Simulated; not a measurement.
# YCl: properties at the relaxed cell

The task, for YCl: see whether it has a gap, which orbitals make up the states near it and how charge is shared and compare with the cell as listed.

Program: an electronic-structure code. Level of theory: DFT PBE+D3(BJ), scalar-relativistic, plane waves, PAW. These are calculated values, not measurements.

2 further runs of the same task are left out: 2 set aside as unsound or not needed.

## (1) The starting structure

It takes space group R-3m (No. 166, trigonal). Conventional cell: a = 3.689 Å, b = 3.689 Å, c = 27.982 Å, α = 90.00°, β = 90.00°, γ = 120.00°. Y (site symmetry 3m) is surrounded by 3 Cl at 2.76 Å. Around Cl (site symmetry 3m) lie 3 Y at 2.76 Å.

Structure file:

```xyz
4
Lattice="1.8446 1.0650 9.3275 -1.8446 1.0650 9.3275 0.0000 -2.1300 9.3275" Properties=species:S:1:pos:R:3 pbc="T T T"
Y     0.0000    0.0000    6.0750
Y     0.0000    0.0000   21.9074
Cl    0.0000    0.0000   10.8239
Cl    0.0000    0.0000   17.1586
```

This cell was relaxed beforehand with the same method: volume 27.49 Å³/atom, gap on the mesh none (metal).

## (2) Bands, states and charges

Contents of input.yaml:

```yaml
crystal:
  lattice:
    - [1.8446003757, 1.0649805234, 9.3274814871]
    - [-1.8446003757, 1.0649805234, 9.3274814871]
    - [0.0, -2.1299610469, 9.3274814871]
  atoms:
    - { symbol: "Y", position: [0.217100884, 0.217100884, 0.217100884] }
    - { symbol: "Y", position: [0.782899116, 0.782899116, 0.782899116] }
    - { symbol: Cl, position: [0.386808741, 0.386808741, 0.386808741] }
    - { symbol: Cl, position: [0.613191259, 0.613191259, 0.613191259] }
basis:
  ecutwfc: 420
kpoints:
  mp_grid: { grid: [12, 12, 12] }
  band_path:
    path:
      - [[0.0, 0.0, 0.0], [0.5, 0.5, 0.5], [0.82464246, 0.17535754, 0.5]]
      - [[0.5, -0.17535754, 0.17535754], [0.5, 0.0, 0.0], [0.0, 0.0, 0.0], [0.33767877, -0.33767877, 0.0]]
      - [[0.66232123, 0.0, 0.33767877], [0.5, 0.0, 0.5], [0.0, 0.0, 0.0]]
    npoints: 14
hamiltonian:
  xc: pbe
  dispersion: d3bj
scf:
  occupations: { method: gaussian, width: 0.1 }
  n_extra_bands: 10
output:
  forces: true
  stress: true
  eigenvalues: true
  populations: true
  dos: { projected: true, de: 0.02, nscf_kmesh: { grid: [18, 18, 18] } }
  bader: true
  write_density: true
  write_potential: true
  elf: true
  volumetric_format: npy
```

Started as:

```
> dft run input.yaml --threads 1 --pin off --max-ram 2560MiB --backend cpu --events-out ev --progress --plain --runs-dir out
```

What it wrote:

```text
Warning: RAYON_NUM_THREADS=1 ignored (pool sized by the plan → 1); use --threads N
basis.fft_grid_basis auto: the FFT boxes are laid along the combinations [[1, -1, 0], [0, 1, 0], [0, -1, 1]] of the cell's own vectors, 3.689, 9.568 and 3.689 Å long. The dense box has 25×64×25 points. Along the cell's own vectors, as sized, it would have 64×64×64, 6.55 times as many. Of the 12 symmetry operations that the crystal satisfies within crystal.symmetry.tolerance (time reversal apart; of a slab, those that keep its plane) the dense box along the cell's own vectors carries 12, and the one as laid loses 8 of those. basis.fft_grid_basis: typed keeps the cell's own vectors: state it where this run's energies or levels are differenced outside the engine with another run's, or held beside a run that keeps those vectors. Those combinations have planes normal to reciprocal vector 3, as the cell's own vectors have. Each planar average written beside output.write_density, output.write_potential has a row for each plane of the box: 25. The volumetric files lie along those combinations, not along the cell's own vectors: a cube or XSF file states them, and fields.json those of NumPy files.
scf.n_extra_bands = 10 over 18 filled bands (N_el = 36.0): the run solves 28 bands
Engine: dft, aarch64-unknown-linux-gnu
Pseudopotentials: kind: paw
Pseudopotential: Y, paw, valence charge 11, recommended cutoff 420 eV (normal), Y.paw
Pseudopotential: Cl, paw, valence charge 7, recommended cutoff 420 eV (normal), Cl.paw
Functional definition: PBE
  parameter kappa = 0.804
  parameter beta = 0.06672455060314922
  exchange = pbe_x(kappa = kappa, mu = beta*pi^2/3)
  correlation = pbe_c(beta = beta)
Crystal: 4 atoms, lattice volume = 109.941 Å³
Basis set: ecut = 420 eV, 2119 PW (Γ), FFT grids on a1−a2, a2, −a2+a3, exchange–correlation on 50×128×50 points (8 copies of the dense FFT grid, shifted against one another)
Bands: 28, of which v1, the nominal top of the filled ones, is band 18 counted from 1 (17 counted from 0)
Symmetry: 12 space group operations
Space group: R-3m (ITA 166), of the structure as read, at distance tolerance 4.8e-5 Å
k-points: 189 of 1728
Non-local potential: Y, projectors of the file, l = 0: 3, l = 1: 2, l = 2: 2, l = 3: 1
Non-local potential: Cl, projectors of the file, l = 0: 2, l = 1: 2, l = 2: 2
PAW form: soft (Blöchl's): semilocal exchange-correlation on the pseudo side does not see the compensation charge
PAW one-centre angular grid: Y, 590 points (default); XC on 64 Gauss nodes
PAW one-centre angular grid: Cl, 110 points (default); XC on 64 Gauss nodes
Initial density: superposition of atomic densities (neutral atoms: chi_scale 0, normalization atom), corrected by the library's trained network
Initial wavefunctions: pseudopotential atomic-orbital guess
Functional: x = pbe(κ = 0.804, μ = 0.2195149727645171), c = pbe(β = 0.06672455060314922)
SCF iter   1: F=—  HF=-9863.263389 eV  |F-HF|=—  |Δ(HF+E_count)|=         —  Δρ=2.46e-3  dr2=6.39e-3  ethr=1.77e-3  ⟨swp⟩=6.8  Hψ=23172  notcnv=0  defer=122
preconditioner: auto → LDOS  [metal: Δε(μ)=0.005 eV  Ē_g=7.148 eV  σ=0.100 eV  W_gap=0.03  n_scr=30 (ndim 8)  ℏωp=14.2 eV  f_vac=0.031  D(μ)=8.34/eV (n_scr^D=94)  β→1.0]
SCF iter   2: F=—  HF=-9863.265221 eV  |F-HF|=—  |Δ(HF+E_count)|=   1.83e-3  Δρ=6.59e-4  dr2=7.27e-4  ethr=1.78e-5  ⟨swp⟩=2.6  Hψ=10375  notcnv=0  defer=152
SCF iter   3: F=—  HF=-9863.265277 eV  |F-HF|=—  |Δ(HF+E_count)|=   5.54e-5  Δρ=4.53e-4  dr2=2.07e-4  ethr=2.02e-6  ⟨swp⟩=2.0  Hψ=7809  notcnv=0  defer=152
SCF iter   4: F=—  HF=-9863.265201 eV  |F-HF|=—  |Δ(HF+E_count)|=   7.54e-5  Δρ=8.01e-5  dr2=9.90e-6  ethr=5.75e-7  ⟨swp⟩=2.0  Hψ=7794  notcnv=0  defer=152
SCF iter   5: F=—  HF=-9863.265208 eV  |F-HF|=—  |Δ(HF+E_count)|=   6.58e-6  Δρ=1.98e-5  dr2=1.12e-6  ethr=2.75e-8  ⟨swp⟩=3.0  Hψ=7730  notcnv=0  defer=152
SCF iter   6: F=—  HF=-9863.265208 eV  |F-HF|=—  |Δ(HF+E_count)|=   4.39e-8  Δρ=8.21e-6  dr2=2.10e-7  ethr=3.11e-9  ⟨swp⟩=2.1  Hψ=6352  notcnv=0  defer=152
SCF iter   7: F=-9863.265208 eV  HF=-9863.265208 eV  |F-HF|=2.16e-8  |Δ(HF+E_count)|=   2.31e-9  Δρ=3.89e-6  dr2=3.40e-8  ethr=2.78e-10  ⟨swp⟩=13.2  Hψ=32100  notcnv=0
SCF 1 converged in 7 iterations: F = -9863.265208 eV  dr2 = 3.40e-8
NSCF: frozen V_eff on 101 k-points
NSCF: frozen V_eff on 580 k-points
SCF converged after 7 iterations
Free energy (F): -9863.265208 eV
Harris-Foulkes:  -9863.265208 eV  (|F-HF|=2.16e-8)
Internal energy: -9863.222475 eV  (E = F + TS)
E sigma→0 (E₀):  -9863.243841 eV
Entropy (-TS):   -0.042733 eV (-10.683 meV/atom)
Fermi energy:    7.654286 eV
--- Per-component energies (eV) ---
  E_band       = -293.832917
  E_kinetic    = 933.542412
  E_local      = -1889.311835  (includes V_loc(G=0)·N_el)
  E_nonlocal   = 156.421366
  E_hartree    = 624.391992
  E_xc         = -561.708755
  E_vxc        = -643.223460  (∫ρ·V_xc dr)
  E_paw        = -6969.190078  (= ΣΔE_a)
  E_vpaw       = -100.044734  (= ΣTr[D̂ρ^β])
  E_aug_tail   = 0.000187  (compensation charges beyond the density's cutoff)
  E_ewald      = -2156.300213
  E_disp       = -1.067550  (pairwise vdW)
  E_smearing   = -0.042733  (= −TS)
  E_closure    = 0.000000  (closes the sum)
  Σ components = -9863.265208   (vs F -9863.265208, Δ=0.00e0)
--- Forces (eV/Å), atoms counted from 1 ---
  atom   1  Y     -0.00000000     0.00000000    -0.00177460
  atom   2  Y      0.00000000    -0.00000000     0.00177460
  atom   3  Cl     0.00000000     0.00000000    -0.00073382
  atom   4  Cl    -0.00000000    -0.00000000     0.00073382
  max |Σ_I F_I| component: 1.08e-19 eV/Å
--- Stress (GPa, compression-positive) ---
       -0.005488       0.000000       0.000000
        0.000000      -0.005488      -0.000000
        0.000000      -0.000000       0.013514
  P = ⅓ Tr σ = 0.0008 GPa (0.008 kbar)
--- Band table (eV; the first three rows and the last of 189) ---
  k-point 0: bands = ["-35.1420", "-35.1053", "-15.3353", "-15.0518", "-14.9925", "-14.9925", "-14.9461", "-14.9461", "-8.8721", "-8.6561", "1.7908", "2.8387", "3.6396", "3.6396", "3.7558", "3.7558", "5.5105", "7.5575", "9.4481", "9.4823", "9.4823", "9.9589", "9.9589", "10.7504", "10.7504", "11.2515", "11.7296", "11.8814"]
  k-point 1: bands = ["-35.1394", "-35.1038", "-15.3246", "-15.0756", "-14.9993", "-14.9931", "-14.9724", "-14.9503", "-8.8496", "-8.6424", "1.8594", "2.8716", "3.5007", "3.5632", "3.6122", "3.7386", "5.6432", "7.5432", "9.2437", "9.5016", "9.5376", "9.9653", "10.0529", "10.6264", "10.8194", "11.3781", "11.6376", "11.9451"]
  k-point 2: bands = ["-35.1320", "-35.0996", "-15.2957", "-15.1393", "-15.0500", "-15.0178", "-14.9883", "-14.9623", "-8.7883", "-8.6055", "2.0369", "2.9163", "3.1384", "3.1992", "3.5408", "3.6866", "5.9071", "7.5189", "8.7510", "9.5132", "9.6999", "10.0213", "10.3383", "10.6270", "11.0143", "11.3771", "12.0971", "12.3205"]
  k-point 188: bands = ["-35.1420", "-35.1053", "-15.3341", "-15.0532", "-14.9925", "-14.9925", "-14.9461", "-14.9461", "-8.8513", "-8.6775", "1.9735", "2.5315", "3.6629", "3.6629", "3.7316", "3.7316", "5.9033", "7.2425", "9.4064", "9.4480", "9.4480", "10.0108", "10.0108", "10.7240", "10.7240", "10.9956", "11.9282", "11.9282"]
--- Löwdin populations: 4 sites ---
  site symbol       q [e]
     0      Y     10.6312
     1      Y     10.6312
     2     Cl      7.2517
     3     Cl      7.2517
  spilling = 0.006502 (of n_electrons = 36.000000)
--- Bader charges: 4 sites ---
  site symbol  charge [e]  shift [e] shared [e]
     0      Y      1.0434     0.0000     0.7816
     1      Y      1.0434     0.0000     0.7816
     2     Cl     -0.7785     0.0000    -0.7816
     3     Cl     -0.7785     0.0000    -0.7816
  maxima off the nuclei: 2, with 0.5297 electrons
  on the straight line to a nucleus their density falls by 6.1e-3 of itself; PAW files or a low cutoff
  can make one that falls by little (a run on other files and one at a higher cutoff tell): if they did, read the shared
  charge, to which what the maxima have on the atom's side is counted
  estimated error of the sums over rays = 5.7e-4 e
```

Wall time 2.1 min (1 thread of Arm Neoverse V1, shared host); peak memory 1.1 GiB.

Site by site:

```
atom  Löwdin electrons
  Y1             10.63
  Y2             10.63
 Cl3              7.25
 Cl4              7.25
```

The Löwdin counts miss 0.23 of the 36 electrons, which the atomic orbitals do not span, so they are no charges.

From bands.tsv, the levels nearest the Fermi level at the path's corners, in eV from the Fermi level:

```
point  band 15  band 16  band 17  band 18  band 19  band 20  band 21  band 22
    Γ    -3.90    -3.90    -2.14    -0.10     1.79     1.83     1.83     2.31
    T    -3.92    -3.92    -1.75    -0.41     1.75     1.79     1.79     2.36
   H2    -4.53    -4.52    -0.40     0.00     0.02     2.33     2.50     2.88
   H0    -4.53    -4.52    -0.40     0.00     0.02     2.33     2.50     2.88
    L    -4.38    -4.21    -0.58    -0.31    -0.02     1.04     2.62     4.05
    Γ    -3.90    -3.90    -2.14    -0.10     1.79     1.83     1.83     2.31
   S0    -4.53    -4.52    -0.39     0.00     0.01     2.34     2.50     2.87
   S2    -4.53    -4.52    -0.39     0.00     0.01     2.34     2.50     2.87
    F    -4.40    -4.19    -0.70    -0.18    -0.06     1.13     2.56     4.50
    Γ    -3.90    -3.90    -2.14    -0.10     1.79     1.83     1.83     2.31
```

Counts of states by energy window (eV from the Fermi level), total and by projection:

```csv
from,to,total,Y 5s,Y 4d,Cl 3p
-5,-4,7.82,0.18,0.70,6.78
-4,-3,0.28,0.00,0.03,0.25
-3,-2,0.02,0.01,0.00,0.00
-2,-1,0.99,0.47,0.26,0.18
-1,0,3.09,0.32,2.37,0.22
0,1,1.67,0.04,1.47,0.05
1,2,2.19,0.01,2.02,0.08
2,3,4.08,0.07,3.54,0.28
3,4,3.36,0.17,2.70,0.20
```

The solved bands begin to run out at 4.2 eV, so nothing above is shown.

A further 24 or so states lie below the table's range.

Axes a, b and c in the maps are those of this run's conventional cell (a, b, c = 3.689, 3.689, 27.982 Å).

Density in a lattice plane of the grid's cell (edges 3.69 and 27.98 Å, at 0.000 of the third edge), which holds Y and Cl.

Ten even steps from ' ' (0.00 e/Å³) to '@' (3.28 e/Å³):
```
      ..    
            
            
@@==      ==
::..      ..
            
..          
====      ==
      ..    
            
      ..    
====      ==
..          
            
::..      ..
@@==      ==
            
            
      ..    
            
```
Columns run along the first of these edges and rows up along the second, over one cell in 6 and 20 even steps from the bottom left corner. Atoms in the plane (fractional): Y at (0.00, 0.22), Y at (0.00, 0.78), Cl at (0.00, 0.39), Cl at (1.00, 0.61).

ELF in the same plane.

Ten even steps from '0' (0.00) to '9' (0.86):
```
018981
410101
862126
991519
732523
006860
982028
696069
211411
974247
211411
696069
982028
006860
732523
991519
862126
410101
018981
000000
```
Columns run along the first of these edges and rows up along the second, over one cell in 6 and 20 even steps from the bottom left corner. Atoms in the plane (fractional): Y at (0.00, 0.22), Y at (0.00, 0.78), Cl at (0.00, 0.39), Cl at (1.00, 0.61).

Both are smooth fields of the valence electrons: close to the nuclei they are not physical.

Outside the cores ELF peaks at 0.90 beside Cl, off the lines to its neighbours, 0.8 Å from Cl; 0.90 in the shell around Cl, 0.8 Å from Cl; 0.88 between the atoms, 2.2 Å from Y.

(Continued in part 2 of 2.)
